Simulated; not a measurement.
# Si: field gradients as cell or settings change, part 3 of 4

Aim: follow the field gradients at the nuclei of Si through further changes. The cell is an entry of the Crystallography Open Database (COD). Its positions were relaxed in an earlier run. Planned: z stretched by -3 %, ions relaxed; z stretched by -2 %, ions relaxed; z stretched by -1 %, ions relaxed; z stretched by +1 %, ions relaxed.

DFT, PBE, plane-wave PAW, default files, scalar-relativistic.

## (4) Z stretched by -1 %, ions relaxed

Input file input.yaml:

```yaml
crystal:
  lattice:
    - [3.96, -2.3793, 0.0]
    - [3.96, 2.3793, 0.0]
    - [0.0, 0.0, 4.688739]
  atoms:
    - { symbol: Si, position: [0.8245616566, 0.1754383434, 0.3249456277] }
    - { symbol: Si, position: [0.6754383434, 0.3245616566, 0.8249456277] }
    - { symbol: Si, position: [0.1754383434, 0.8245616566, 0.6750543723] }
    - { symbol: Si, position: [0.3245616566, 0.6754383434, 0.1750543723] }
    - { symbol: Si, position: [0.2182909058, 0.2182909058, 0.0] }
    - { symbol: Si, position: [0.2817090942, 0.2817090942, 0.5] }
    - { symbol: Si, position: [0.7817090942, 0.7817090942, 0.0] }
    - { symbol: Si, position: [0.7182909058, 0.7182909058, 0.5] }
kpoints:
  mp_grid: { grid: [12, 12, 10] }
scf:
  occupations: { method: fermi_dirac, width: 0.05 }
hamiltonian:
  xc: pbe
  pseudopotentials: { kind: paw }
output:
  forces: true
  stress: true
  populations: true
  efg: { contact_densities: true }
relax:
  f_tol: 0.02
  max_steps: 60
```

On the command line:

```console
$ dft run input.yaml --threads 1 --pin off --max-ram 3072MiB --backend cpu --events-out ev --progress --plain --runs-dir out
```

Output:

```text
Warning: output.stress: scf.convergence.dr2_threshold = 1e-7 eV (the SCF's general default) is looser than the 8e-10 eV advised for a printed stress (1e-10 eV for each atom of the cell: 8). What an SCF threshold leaves in a stress goes as its square root, and in the free energy as the threshold itself, and one threshold admits the most on a small cell: of the crystals measured, under no hybrid functional and no lock of the moments, on runs that ended without the residual-converged pass, on stresses that held no estimate of that error, the worst erred by over 100 MPa in a component at 1e-7 eV an atom and by under 5 at 1e-10. Every solve of this run answers to scf.convergence.dr2_threshold, and the tensor of one is reported: a single SCF on the reported geometry and on this run's grids (its basis.xc_grid and basis.ecutrho_ratio typed), with scf.convergence.dr2_threshold at 8e-10 eV or tighter, prints it and tightens no other solve. Else set scf.convergence.dr2_threshold to 8e-10 eV or tighter. The threshold is an SCF's pass mark: one that does not reach it within its budget of iterations ends unconverged, or closes short of it on a stop that the run arms, and scf.convergence.dr2_threshold's page says what that costs each kind of run
Warning: RAYON_NUM_THREADS=1 ignored (pool sized by the plan → 1); use --threads N
Engine: dft, x86_64-unknown-linux-gnu
Pseudopotentials: kind: paw
Pseudopotential: Si, paw, valence charge 4, recommended cutoff 420 eV (normal), Si.paw
Functional definition: PBE
  parameter kappa = 0.804
  parameter beta = 0.06672455060314922
  exchange = pbe_x(kappa = kappa, mu = beta*pi^2/3)
  correlation = pbe_c(beta = beta)
Crystal: 8 atoms, lattice volume = 88.355 Å³
Basis set: ecut = 420 eV, 1729 PW (Γ), exchange–correlation on 64×64×64 points (8 copies of the dense FFT grid, shifted against one another)
Bands: 24, of which v1, the nominal top of the filled ones, is band 16 counted from 1 (15 counted from 0)
Symmetry: 8 space group operations
Space group: Cmce (ITA 64), of the structure as read, at distance tolerance 4.5e-5 Å
k-points: 258 of 1440
Non-local potential: Si, projectors of the file, l = 0: 2, l = 1: 2, l = 2: 2
PAW form: soft (Blöchl's): semilocal exchange-correlation on the pseudo side does not see the compensation charge
PAW one-centre angular grid: Si, 110 points (default); XC on 64 Gauss nodes
Initial density: superposition of atomic densities (neutral atoms: chi_scale 0, normalization atom), corrected by the library's trained network
Initial wavefunctions: pseudopotential atomic-orbital guess
Functional: x = pbe(κ = 0.804, μ = 0.2195149727645171), c = pbe(β = 0.06672455060314922)
SCF iter   1: F=—  HF=-5079.726204 eV  |F-HF|=—  |Δ(HF+E_count)|=         —  Δρ=5.32e-3  dr2=2.63e-2  ethr=1.77e-3  ⟨swp⟩=7.1  Hψ=36729  notcnv=0  defer=76
preconditioner: auto → Kerker (q_TF=auto, 2.303 Å⁻¹)  [metal: Δε(μ)=0.006 eV  Ē_g=9.550 eV  σ=0.050 eV  W_gap=0.03  n_scr=20 (ndim 8)  ℏωp=22.3 eV  f_vac=0.000  D(μ)=2.56/eV (n_scr^D=20)]
SCF iter   2: F=—  HF=-5079.722726 eV  |F-HF|=—  |Δ(HF+E_count)|=   3.48e-3  Δρ=3.09e-3  dr2=8.66e-3  ethr=8.21e-5  ⟨swp⟩=1.1  Hψ=8285  notcnv=0  defer=160
SCF iter   3: F=—  HF=-5079.721019 eV  |F-HF|=—  |Δ(HF+E_count)|=   1.71e-3  Δρ=1.96e-4  dr2=2.69e-5  ethr=2.71e-5  ⟨swp⟩=2.8  Hψ=9803  notcnv=0  defer=160
iter 4 did not close the SCF: its close was put off for the readings that it lacked (scf_convergence_deferred on its scf_iter line)
SCF iter   4: F=-5079.721010 eV  HF=-5079.721010 eV  |F-HF|=2.09e-7  |Δ(HF+E_count)|=   9.36e-6  Δρ=3.33e-5  dr2=6.69e-7  ethr=8.40e-8  ⟨swp⟩=2.5  Hψ=9864  notcnv=0  defer=160
iter 5 did not close the SCF: its close was put off for the readings that it lacked (scf_convergence_deferred on its scf_iter line)
SCF iter   5: F=-5079.721010 eV  HF=-5079.721010 eV  |F-HF|=4.55e-9  |Δ(HF+E_count)|=   1.46e-7  Δρ=5.27e-6  dr2=1.82e-8  ethr=2.09e-9  ⟨swp⟩=2.1  Hψ=9861  notcnv=0  defer=160
SCF iter   6: F=-5079.721010 eV  HF=-5079.721010 eV  |F-HF|=2.18e-10  |Δ(HF+E_count)|=   2.08e-9  Δρ=6.31e-7  dr2=4.17e-10  ethr=5.67e-11  ⟨swp⟩=1.0  Hψ=17098  notcnv=0
SCF 1 converged in 6 iterations: F = -5079.721010 eV  dr2 = 4.17e-10
relax step   1: F+E_penalty+E_count = -5079.72100964 eV  Δ(F+E_penalty+E_count) = +0.000e0 eV  max|allowed force component| = 4.633e-2 eV/Å  Δτ_max = 0.0000 Å  (6 SCF iters, dr2 threshold 1.00e-5 eV, accepted)
Initial density: handed on by an earlier stage of this run
Initial wavefunctions: those handed on with the density
iter 1 solved again at ethr=4.23e-8 eV; its pass at ethr=3.10e-3 eV (dr2=1.35e-5 eV) is discarded
SCF iter   1: F=—  HF=-5079.721255 eV  |F-HF|=—  |Δ(HF+E_count)|=         —  Δρ=1.27e-4  dr2=1.49e-5  ethr=4.23e-8  ⟨swp⟩=2.4  Hψ=22137  notcnv=0  defer=401
preconditioner: auto → Kerker (q_TF=auto, 2.303 Å⁻¹)  [metal: Δε(μ)=0.007 eV  Ē_g=9.547 eV  σ=0.050 eV  W_gap=0.04  n_scr=20 (ndim 8)  ℏωp=22.3 eV  f_vac=0.000  D(μ)=2.54/eV (n_scr^D=20)]
SCF iter   2: F=—  HF=-5079.721268 eV  |F-HF|=—  |Δ(HF+E_count)|=   1.30e-5  Δρ=7.33e-5  dr2=4.68e-6  ethr=4.23e-8  ⟨swp⟩=1.1  Hψ=6031  notcnv=0  defer=401
SCF iter   3: F=-5079.721266 eV  HF=-5079.721266 eV  |F-HF|=6.63e-9  |Δ(HF+E_count)|=   1.45e-6  Δρ=5.77e-6  dr2=2.09e-8  ethr=3.13e-10  ⟨swp⟩=3.0  Hψ=24808  notcnv=0
SCF 2 converged in 3 iterations: F = -5079.721266 eV  dr2 = 2.09e-8
relax step   2: F+E_penalty+E_count = -5079.72126636 eV  Δ(F+E_penalty+E_count) = -2.567e-4 eV  max|allowed force component| = 3.213e-2 eV/Å  Δτ_max = 0.0016 Å  (3 SCF iters, accepted)
SCF iter   1: F=—  HF=-5079.721546 eV  |F-HF|=—  |Δ(HF+E_count)|=         —  Δρ=3.17e-4  dr2=8.01e-5  ethr=3.56e-6  ⟨swp⟩=2.2  Hψ=16209  notcnv=0  defer=405
preconditioner: auto → Kerker (q_TF=auto, 2.303 Å⁻¹)  [metal: Δε(μ)=0.003 eV  Ē_g=9.546 eV  σ=0.050 eV  W_gap=0.02  n_scr=20 (ndim 8)  ℏωp=22.3 eV  f_vac=0.000  D(μ)=2.53/eV (n_scr^D=20)]
SCF iter   2: F=—  HF=-5079.721551 eV  |F-HF|=—  |Δ(HF+E_count)|=   5.87e-6  Δρ=1.87e-4  dr2=2.62e-5  ethr=2.50e-7  ⟨swp⟩=1.0  Hψ=8256  notcnv=0  defer=405
SCF iter   3: F=-5079.721545 eV  HF=-5079.721545 eV  |F-HF|=3.82e-8  |Δ(HF+E_count)|=   6.28e-6  Δρ=1.19e-5  dr2=9.40e-8  ethr=3.13e-10  ⟨swp⟩=3.2  Hψ=25571  notcnv=0
SCF 3 converged in 3 iterations: F = -5079.721545 eV  dr2 = 9.40e-8
relax step   3: F+E_penalty+E_count = -5079.72154514 eV  Δ(F+E_penalty+E_count) = -2.788e-4 eV  max|allowed force component| = 1.974e-3 eV/Å  Δτ_max = 0.0042 Å  (3 SCF iters, accepted)
NSCF: frozen V_eff on 258 k-points
the band table was solved once a step of the walk had ended and its energy, with any forces and stress, was formed, with the checks that follow a solve (32779 applications of the Hamiltonian). They found nothing against the state; the energy, forces and stress were not computed again (output.eigenvalues in the input reference)
SCF converged after 3 iterations
Free energy (F): -5079.721545 eV
Harris-Foulkes:  -5079.721545 eV  (|F-HF|=3.82e-8)
Internal energy: -5079.700732 eV  (E = F + TS)
E sigma→0 (E₀):  -5079.711139 eV
Entropy (-TS):   -0.020813 eV (-2.602 meV/atom)
Fermi energy:    14.726327 eV
--- Per-component energies (eV) ---
  E_band       = 256.192687
  E_kinetic    = 384.201878
  E_local      = 86.482247  (includes V_loc(G=0)·N_el)
  E_nonlocal   = 210.018052
  E_hartree    = 2.706364
  E_xc         = -469.001197
  E_vxc        = -410.451102  (∫ρ·V_xc dr)
  E_paw        = -4102.086466  (= ΣΔE_a)
  E_vpaw       = -19.471145  (= ΣTr[D̂ρ^β])
  E_aug_tail   = 0.000051  (compensation charges beyond the density's cutoff)
  E_ewald      = -1192.021663
  E_smearing   = -0.020813  (= −TS)
  E_closure    = -0.000000  (closes the sum)
  Σ components = -5079.721545   (vs F -5079.721545, Δ=0.00e0)
--- Forces (eV/Å), atoms counted from 1 ---
  atom   1  Si     0.00000000     0.00045353     0.00197372
  atom   2  Si     0.00000000    -0.00045353     0.00197372
  atom   3  Si    -0.00000000    -0.00045353    -0.00197372
  atom   4  Si     0.00000000     0.00045353    -0.00197372
  atom   5  Si     0.00056013    -0.00000000     0.00000000
  atom   6  Si    -0.00056013     0.00000000    -0.00000000
  atom   7  Si    -0.00056013     0.00000000     0.00000000
  atom   8  Si     0.00056013    -0.00000000    -0.00000000
  max |Σ_I F_I| component: 3.47e-18 eV/Å
--- Stress (GPa, compression-positive) ---
       46.345912       0.000000       0.000000
        0.000000      46.976677       0.000000
        0.000000       0.000000      49.353781
  P = ⅓ Tr σ = 47.5588 GPa (475.588 kbar)
--- PAW observables at the nuclei: V_zz in 10²¹ V/m², potentials from the cell's mean, atoms counted from 1 ---
  atom   1  Si V_zz =    +1.374094   η = 0.6955   by run symmetry: allowed
            electrostatic potential = -1367.258365 V   contact ρ = 12813.210900 e/Å³
  atom   2  Si V_zz =    +1.374094   η = 0.6955   by run symmetry: allowed
            electrostatic potential = -1367.258365 V   contact ρ = 12813.210900 e/Å³
  atom   3  Si V_zz =    +1.374094   η = 0.6955   by run symmetry: allowed
            electrostatic potential = -1367.258365 V   contact ρ = 12813.210900 e/Å³
  atom   4  Si V_zz =    +1.374094   η = 0.6955   by run symmetry: allowed
            electrostatic potential = -1367.258365 V   contact ρ = 12813.210900 e/Å³
  atom   5  Si V_zz =    -0.847976   η = 0.6984   by run symmetry: allowed
            electrostatic potential = -1367.406347 V   contact ρ = 12812.960495 e/Å³
  atom   6  Si V_zz =    -0.847976   η = 0.6984   by run symmetry: allowed
            electrostatic potential = -1367.406347 V   contact ρ = 12812.960495 e/Å³
  atom   7  Si V_zz =    -0.847976   η = 0.6984   by run symmetry: allowed
            electrostatic potential = -1367.406347 V   contact ρ = 12812.960495 e/Å³
  atom   8  Si V_zz =    -0.847976   η = 0.6984   by run symmetry: allowed
            electrostatic potential = -1367.406347 V   contact ρ = 12812.960495 e/Å³
--- Band table (eV; the first three rows and the last of 258) ---
  k-point 0: bands = ["-2.3441", "3.9511", "4.3171", "5.6687", "6.2866", "6.3357", "6.4076", "6.4217", "7.0353", "11.4718", "11.4822", "11.4924", "11.8028", "11.8202", "12.2006", "12.5349", "12.9632", "13.6526", "14.0861", "14.0861", "14.4228", "20.8217", "21.8314", "21.9728"]
  k-point 1: bands = ["-2.2781", "2.9110", "5.4695", "5.7322", "6.3491", "6.3985", "6.4690", "6.4818", "7.0988", "10.6657", "11.0337", "11.0338", "11.0629", "11.3622", "11.9279", "13.0603", "13.9208", "14.3369", "14.6190", "14.6463", "15.0026", "19.6815", "22.0301", "22.2226"]
  k-point 2: bands = ["-2.0801", "1.8265", "5.9128", "6.5358", "6.5860", "6.6529", "6.6612", "6.8962", "7.2889", "9.6347", "10.1992", "10.2088", "10.2459", "10.3521", "11.0151", "14.3684", "15.2876", "15.5448", "15.7440", "15.8362", "16.1681", "17.8915", "22.2019", "22.5016"]
  k-point 257: bands = ["1.3721", "1.3721", "1.8005", "1.8005", "5.3374", "5.3374", "5.7093", "5.7093", "13.3401", "13.3401", "13.3909", "13.3909", "13.9468", "13.9468", "14.2498", "14.2498", "14.7926", "14.7926", "15.1324", "15.1324", "17.7837", "17.7837", "18.6416", "18.6416"]
--- Relaxed structure (3 steps of the walk, 3 accepted, 0 SCFs on fresh bases) ---
  F+E_penalty+E_count = -5079.72154514 eV   max|allowed force component| = 1.974e-3 eV/Å
  atoms:
    - { symbol: Si, position: [0.8233439085744374, 0.1766560914255626, 0.32500274635429244] }
    - { symbol: Si, position: [0.6766560914255626, 0.3233439085744374, 0.8250027463542923] }
    - { symbol: Si, position: [0.1766560914255626, 0.8233439085744374, 0.6749972536457076] }
    - { symbol: Si, position: [0.3233439085744374, 0.6766560914255626, 0.17499725364570765] }
    - { symbol: Si, position: [0.21849834570959928, 0.21849834570959928, -1.4452208958601454e-21] }
    - { symbol: Si, position: [0.28150165429040075, 0.28150165429040075, 0.5] }
    - { symbol: Si, position: [0.7815016542904009, 0.7815016542904009, -1.4452208958601454e-21] }
    - { symbol: Si, position: [0.7184983457095993, 0.7184983457095993, 0.5] }
--- Löwdin populations: 8 sites ---
  site symbol       q [e]
     0     Si      3.8439
     1     Si      3.8439
     2     Si      3.8439
     3     Si      3.8439
     4     Si      3.9025
     5     Si      3.9025
     6     Si      3.9025
     7     Si      3.9025
  spilling = 0.031699 (of n_electrons = 32.000000)
```

Run time: 46 s. Hardware: 1 thread of Intel Xeon 6975P-C (Granite Rapids), shared host; peak memory 0.84 GiB.

The steps of the relaxation:

```csv
step,energy change (eV),largest force component (eV/Å)
1,0.0000,0.046
2,-0.0003,0.032
3,-0.0005,0.002
```

Largest displacement: 0.006 Å (atom 1 and its like, Si); mean 0.004 Å.

The run ends with no gap over 0.1 eV on the mesh, largest force 0.002 eV/Å, pressure 47.6 GPa.

What changed since step 2 (V_zz in 10²¹ V/m²):

```
site       atoms  V_zz, step 2  V_zz, step 4  η, step 2  η, step 4
 Si1  1, 2, 3, …          1.53          1.37       0.69       0.70
 Si5  5, 6, 7, …         -1.14         -0.85       0.35       0.70
```

The sizes of the gradients above 0.15 moved by 26 % at Si5 (-1.14 to -0.85).

(Continued in part 4 of 4.)
